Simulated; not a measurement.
# Al2Cu (Khatyrkite): field gradients as cell or settings change, part 3 of 4

Aim: follow the field gradients at the nuclei of Al2Cu (Khatyrkite) through further changes. The cell is an entry of the Crystallography Open Database (COD). Its positions were relaxed in an earlier run. Planned: z stretched by -3 %, ions relaxed; z stretched by -2 %, ions relaxed; z stretched by -1 %, ions relaxed; z stretched by +1 %, ions relaxed.

DFT, PBE, plane-wave PAW, default files, scalar-relativistic, frozen cores. Earlier steps stand in the parts before.

### 4 Z stretched by -1 %, ions relaxed

Contents of input.yaml:

```yaml
crystal:
  lattice:
    - [-3.0335, 3.0335, 2.414115]
    - [3.0335, -3.0335, 2.414115]
    - [3.0335, 3.0335, -2.414115]
  atoms:
    - { symbol: Al, position: [0.6581, 0.1581, 0.8162] }
    - { symbol: Al, position: [0.1581, 0.3419, 0.5] }
    - { symbol: Al, position: [0.3419, 0.8419, 0.1838] }
    - { symbol: Al, position: [0.8419, 0.6581, 0.5] }
    - { symbol: Cu, position: [0.25, 0.25, 0.0] }
    - { symbol: Cu, position: [0.75, 0.75, 0.0] }
kpoints:
  mp_grid: { grid: [12, 12, 12] }
scf:
  occupations: { method: fermi_dirac, width: 0.05 }
hamiltonian:
  xc: pbe
  pseudopotentials: { kind: paw, frozen_core: stored }
output:
  forces: true
  stress: true
  populations: true
  efg: { quadrupole_moments_barn: { Al: 0.1466, Cu: -0.22 } }
relax:
  f_tol: 0.02
  max_steps: 60
```

Run with:

```bash
$ dft run input.yaml --threads 1 --pin off --max-ram 3072MiB --backend cpu --events-out ev --progress --plain --runs-dir out
```

What it wrote:

```text
Warning: output.stress: scf.convergence.dr2_threshold = 1e-7 eV (the SCF's general default) is looser than the 6e-10 eV advised for a printed stress (1e-10 eV for each atom of the cell: 6). What an SCF threshold leaves in a stress goes as its square root, and in the free energy as the threshold itself, and one threshold admits the most on a small cell: of the crystals measured, under no hybrid functional and no lock of the moments, on runs that ended without the residual-converged pass, on stresses that held no estimate of that error, the worst erred by over 100 MPa in a component at 1e-7 eV an atom and by under 5 at 1e-10. Every solve of this run answers to scf.convergence.dr2_threshold, and the tensor of one is reported: a single SCF on the reported geometry and on this run's grids (its basis.xc_grid and basis.ecutrho_ratio typed), with scf.convergence.dr2_threshold at 6e-10 eV or tighter, prints it and tightens no other solve. Else set scf.convergence.dr2_threshold to 6e-10 eV or tighter. The threshold is an SCF's pass mark: one that does not reach it within its budget of iterations ends unconverged, or closes short of it on a stop that the run arms, and scf.convergence.dr2_threshold's page says what that costs each kind of run
Warning: RAYON_NUM_THREADS=1 ignored (pool sized by the plan → 1); use --threads N
Engine: dft, x86_64-unknown-linux-gnu
Pseudopotentials: kind: paw
Pseudopotential: Al, paw, valence charge 3, recommended cutoff 420 eV (normal), Al.paw
Pseudopotential: Cu, paw, valence charge 19, recommended cutoff 420 eV (normal), Cu.paw
Functional definition: PBE
  parameter kappa = 0.804
  parameter beta = 0.06672455060314922
  exchange = pbe_x(kappa = kappa, mu = beta*pi^2/3)
  correlation = pbe_c(beta = beta)
Crystal: 6 atoms, lattice volume = 88.860 Å³
Basis set: ecut = 420 eV, 1721 PW (Γ), exchange–correlation on 72×72×72 points (8 copies of the dense FFT grid, shifted against one another)
Bands: 31, of which v1, the nominal top of the filled ones, is band 25 counted from 1 (24 counted from 0)
Symmetry: 16 space group operations
Space group: I4/mcm (ITA 140), of the structure as read, at distance tolerance 4.5e-5 Å
k-points: 163 of 1728
Non-local potential: Al, projectors of the file, l = 0: 2, l = 1: 2, l = 2: 1
Non-local potential: Cu, projectors of the file, l = 0: 3, l = 1: 2, l = 2: 3, l = 3: 1
PAW form: soft (Blöchl's): semilocal exchange-correlation on the pseudo side does not see the compensation charge
PAW one-centre angular grid: Al, 110 points (default); XC on 64 Gauss nodes
PAW one-centre angular grid: Cu, 590 points (default); XC on 64 Gauss nodes
Initial density: superposition of atomic densities (neutral atoms: chi_scale 0, normalization atom), corrected by the library's trained network
Initial wavefunctions: pseudopotential atomic-orbital guess
Functional: x = pbe(κ = 0.804, μ = 0.2195149727645171), c = pbe(β = 0.06672455060314922)
SCF iter   1: F=—  HF=-15401.335568 eV  |F-HF|=—  |Δ(HF+E_count)|=         —  Δρ=5.07e-3  dr2=1.91e-2  ethr=1.77e-3  ⟨swp⟩=8.1  Hψ=25527  notcnv=0  defer=16
preconditioner: auto → Kerker (q_TF=auto, 2.479 Å⁻¹)  [metal: Δε(μ)=0.006 eV  Ē_g=7.165 eV  σ=0.050 eV  W_gap=0.03  n_scr=16 (ndim 8)  ℏωp=23.0 eV  f_vac=0.000  D(μ)=2.16/eV (n_scr^D=16)]
SCF iter   2: F=—  HF=-15401.334460 eV  |F-HF|=—  |Δ(HF+E_count)|=   1.11e-3  Δρ=1.25e-3  dr2=1.38e-3  ethr=3.81e-5  ⟨swp⟩=2.0  Hψ=8838  notcnv=0  defer=78
SCF iter   3: F=—  HF=-15401.334079 eV  |F-HF|=—  |Δ(HF+E_count)|=   3.81e-4  Δρ=8.53e-4  dr2=1.17e-3  ethr=2.77e-6  ⟨swp⟩=2.2  Hψ=7531  notcnv=0  defer=78
SCF iter   4: F=—  HF=-15401.333942 eV  |F-HF|=—  |Δ(HF+E_count)|=   1.38e-4  Δρ=2.14e-4  dr2=9.89e-5  ethr=2.35e-6  ⟨swp⟩=2.3  Hψ=6917  notcnv=0  defer=78
SCF iter   5: F=—  HF=-15401.333930 eV  |F-HF|=—  |Δ(HF+E_count)|=   1.23e-5  Δρ=1.01e-4  dr2=5.82e-6  ethr=1.98e-7  ⟨swp⟩=2.0  Hψ=6828  notcnv=0  defer=78
SCF iter   6: F=-15401.333928 eV  HF=-15401.333928 eV  |F-HF|=2.03e-8  |Δ(HF+E_count)|=   1.44e-6  Δρ=8.83e-6  dr2=8.08e-8  ethr=1.16e-8  ⟨swp⟩=3.6  Hψ=14412  notcnv=0
SCF 1 converged in 6 iterations: F = -15401.333928 eV  dr2 = 8.08e-8
relax step   1: F+E_penalty+E_count = -15401.33392806 eV  Δ(F+E_penalty+E_count) = +0.000e0 eV  max|allowed force component| = 1.298e-2 eV/Å  Δτ_max = 0.0000 Å  (6 SCF iters, dr2 threshold 1.00e-5 eV, accepted)
Initial density: handed on by an earlier stage of this run
Initial wavefunctions: those handed on with the density
iter 1 solved again at ethr=1.64e-10 eV; its pass at ethr=3.10e-3 eV (dr2=8.20e-8 eV) is discarded
SCF iter   1: F=—  HF=-15401.333938 eV  |F-HF|=—  |Δ(HF+E_count)|=         —  Δρ=8.89e-6  dr2=8.22e-8  ethr=1.64e-10  ⟨swp⟩=1.0  Hψ=14333  notcnv=0  defer=40
preconditioner: auto → Kerker (q_TF=auto, 2.479 Å⁻¹)  [metal: Δε(μ)=0.005 eV  Ē_g=7.128 eV  σ=0.050 eV  W_gap=0.02  n_scr=16 (ndim 8)  ℏωp=23.0 eV  f_vac=0.000  D(μ)=2.14/eV (n_scr^D=16)]
iter 2 did not close the SCF: its close was put off for the readings that it lacked (scf_convergence_deferred on its scf_iter line)
SCF iter   2: F=-15401.333928 eV  HF=-15401.333928 eV  |F-HF|=3.48e-8  |Δ(HF+E_count)|=   9.55e-6  Δρ=9.92e-6  dr2=7.97e-8  ethr=1.64e-10  ⟨swp⟩=2.0  Hψ=7678  notcnv=0  defer=40
iter 3 did not close the SCF: its close was put off for the readings that it lacked (scf_convergence_deferred on its scf_iter line)
SCF iter   3: F=-15401.333928 eV  HF=-15401.333928 eV  |F-HF|=1.06e-8  |Δ(HF+E_count)|=   1.02e-9  Δρ=2.70e-6  dr2=1.29e-8  ethr=1.59e-10  ⟨swp⟩=1.9  Hψ=6872  notcnv=0  defer=40
iter 4 did not close the SCF: its close was put off for the readings that it lacked (scf_convergence_deferred on its scf_iter line)
SCF iter   4: F=-15401.333928 eV  HF=-15401.333928 eV  |F-HF|=1.48e-9  |Δ(HF+E_count)|=   5.57e-9  Δρ=6.88e-7  dr2=8.35e-10  ethr=2.58e-11  ⟨swp⟩=2.0  Hψ=7593  notcnv=0  defer=40
iter 5 did not close the SCF: its close was put off for the readings that it lacked (scf_convergence_deferred on its scf_iter line)
SCF iter   5: F=-15401.333928 eV  HF=-15401.333928 eV  |F-HF|=1.11e-10  |Δ(HF+E_count)|=  8.73e-11  Δρ=3.90e-7  dr2=1.74e-10  ethr=1.67e-12  ⟨swp⟩=2.1  Hψ=8715  notcnv=0  defer=40
SCF iter   6: F=-15401.333928 eV  HF=-15401.333928 eV  |F-HF|=7.28e-12  |Δ(HF+E_count)|=  4.00e-11  Δρ=7.40e-8  dr2=8.16e-12  ethr=1.00e-12  ⟨swp⟩=1.0  Hψ=10628  notcnv=0
SCF 2 converged in 6 iterations: F = -15401.333928 eV  dr2 = 8.16e-12
relax step   2: F+E_penalty+E_count = -15401.33392809 eV  Δ(F+E_penalty+E_count) = -2.993e-8 eV  max|allowed force component| = 1.302e-2 eV/Å  Δτ_max = 0.0000 Å  (6 SCF iters, accepted)
NSCF: frozen V_eff on 163 k-points
the band table was solved once a step of the walk had ended and its energy, with any forces and stress, was formed, with the checks that follow a solve (20439 applications of the Hamiltonian). They found nothing against the state; the energy, forces and stress were not computed again (output.eigenvalues in the input reference)
SCF converged after 6 iterations
Free energy (F): -15401.333928 eV
Harris-Foulkes:  -15401.333928 eV  (|F-HF|=7.28e-12)
Internal energy: -15401.316473 eV  (E = F + TS)
E sigma→0 (E₀):  -15401.325200 eV
Entropy (-TS):   -0.017455 eV (-2.909 meV/atom)
Fermi energy:    10.435004 eV
--- Per-component energies (eV) ---
  E_band       = -927.321099
  E_kinetic    = 691.524711
  E_local      = -12453.382925  (includes V_loc(G=0)·N_el)
  E_nonlocal   = 808.973174
  E_hartree    = 5638.093066
  E_xc         = -340.382873
  E_vxc        = -350.174396  (∫ρ·V_xc dr)
  E_paw        = -5185.217738  (= ΣΔE_a)
  E_vpaw       = -900.448265  (= ΣTr[D̂ρ^β])
  E_aug_tail   = 0.000572  (compensation charges beyond the density's cutoff)
  E_ewald      = -4560.924460
  E_smearing   = -0.017455  (= −TS)
  E_closure    = -0.000000  (closes the sum)
  Σ components = -15401.333928   (vs F -15401.333928, Δ=0.00e0)
--- Forces (eV/Å), atoms counted from 1 ---
  atom   1  Al    -0.01302391    -0.01302391     0.00000000
  atom   2  Al     0.01302391    -0.01302391     0.00000000
  atom   3  Al     0.01302391     0.01302391     0.00000000
  atom   4  Al    -0.01302391     0.01302391     0.00000000
  atom   5  Cu     0.00000000    -0.00000000     0.00000000
  atom   6  Cu    -0.00000000     0.00000000     0.00000000
  max |Σ_I F_I| component: 6.94e-18 eV/Å
--- Stress (GPa, compression-positive) ---
        0.265653       0.000000      -0.000000
        0.000000       0.265653      -0.000000
        0.000000       0.000000       1.577853
  P = ⅓ Tr σ = 0.7031 GPa (7.031 kbar)
--- PAW observables at the nuclei: V_zz in 10²¹ V/m², potentials from the cell's mean, atoms counted from 1 ---
  atom   1  Al V_zz =    -0.709346   η = 0.5247   by run symmetry: allowed   C_q = -2.5145 MHz
            electrostatic potential = -1231.464139 V   contact ρ = none
  atom   2  Al V_zz =    -0.709346   η = 0.5247   by run symmetry: allowed   C_q = -2.5145 MHz
            electrostatic potential = -1231.464139 V   contact ρ = none
  atom   3  Al V_zz =    -0.709346   η = 0.5247   by run symmetry: allowed   C_q = -2.5145 MHz
            electrostatic potential = -1231.464139 V   contact ρ = none
  atom   4  Al V_zz =    -0.709346   η = 0.5247   by run symmetry: allowed   C_q = -2.5145 MHz
            electrostatic potential = -1231.464139 V   contact ρ = none
  atom   5  Cu V_zz =    -3.010206   η = 0.0000   by run symmetry: allowed   C_q = +16.0130 MHz
            electrostatic potential = -3755.973780 V   contact ρ = none
  atom   6  Cu V_zz =    -3.010206   η = 0.0000   by run symmetry: allowed   C_q = +16.0130 MHz
            electrostatic potential = -3755.973780 V   contact ρ = none
--- Band table (eV; the first three rows and the last of 163) ---
  k-point 0: bands = ["-103.2638", "-103.2538", "-60.6373", "-60.6373", "-60.6294", "-60.6276", "-60.6276", "-60.5231", "-0.3584", "5.1123", "5.3241", "5.3411", "5.3411", "6.2624", "6.4164", "6.7211", "7.0280", "7.3024", "7.3024", "7.4461", "7.4461", "8.3876", "9.1441", "9.2764", "9.2764", "9.6202", "10.1366", "10.4935", "11.9682", "11.9682", "12.2009"]
  k-point 1: bands = ["-103.2638", "-103.2538", "-60.6373", "-60.6373", "-60.6294", "-60.6276", "-60.6276", "-60.5232", "-0.3017", "5.0271", "5.3017", "5.3280", "5.3590", "6.2272", "6.4261", "6.6994", "6.9460", "6.9695", "7.3019", "7.3024", "7.5294", "8.7635", "9.0052", "9.0391", "9.3482", "9.7853", "10.2464", "10.8227", "12.1378", "12.1834", "12.3137"]
  k-point 2: bands = ["-103.2638", "-103.2538", "-60.6373", "-60.6373", "-60.6294", "-60.6276", "-60.6276", "-60.5232", "-0.1319", "4.6188", "5.2923", "5.3115", "5.4105", "6.1465", "6.4378", "6.4546", "6.6033", "6.8738", "7.3006", "7.3024", "7.7519", "8.6297", "8.6844", "8.9869", "9.5083", "9.7797", "11.0848", "11.5079", "12.5829", "12.6563", "12.7178"]
  k-point 162: bands = ["-103.2638", "-103.2538", "-60.6374", "-60.6374", "-60.6294", "-60.6275", "-60.6275", "-60.5232", "3.4336", "3.4404", "3.6015", "3.6015", "5.1618", "5.6461", "5.6461", "5.9646", "6.0301", "6.3514", "6.3791", "6.6958", "7.1171", "7.2957", "7.2957", "8.7077", "13.0278", "13.3953", "13.3953", "13.7675", "14.5300", "15.2221", "15.2221"]
--- Relaxed structure (2 steps of the walk, 2 accepted, 0 SCFs on fresh bases) ---
  F+E_penalty+E_count = -15401.33392809 eV   max|allowed force component| = 1.302e-2 eV/Å
  atoms:
    - { symbol: Al, position: [0.6581, 0.1581, 0.8162] }
    - { symbol: Al, position: [0.1581, 0.3419, 0.5] }
    - { symbol: Al, position: [0.3419, 0.8419, 0.1838] }
    - { symbol: Al, position: [0.8419, 0.6581, 0.5] }
    - { symbol: Cu, position: [0.25, 0.25, 0.0] }
    - { symbol: Cu, position: [0.75, 0.75, 0.0] }
--- Löwdin populations: 6 sites ---
  site symbol       q [e]
     0     Al      3.2343
     1     Al      3.2343
     2     Al      3.2343
     3     Al      3.2343
     4     Cu     18.3617
     5     Cu     18.3617
  spilling = 0.006788 (of n_electrons = 50.000000)
```

It took 94 s on 1 thread of Intel Xeon at 2.50GHz (Skylake/Cascade Lake), shared host; peak memory 0.71 GiB.

Relaxation path:

```tsv
step	energy change (eV)	largest force component (eV/Å)
1	0.0000	0.013
2	0.0000	0.013
```

No atom moved: the forces were under the tolerance from the start.

The run ends with no gap over 0.1 eV on the mesh, largest force 0.018 eV/Å, pressure 0.7 GPa.

What changed since step 2 (V_zz in 10²¹ V/m²):

```tsv
site	atoms	V_zz, step 2	V_zz, step 4	η, step 2	η, step 4
Al	1, 2, 3, …	-0.64	-0.71	0.43	0.52
Cu	5, 6	-3.62	-3.01	0.00	0.00
```

The sizes of the gradients above 0.15 moved by 17 % at Cu (-3.62 to -3.01). With rigid cores the core electrons don't respond to the crystal's field.

(Part 3 of 4 ends here.)
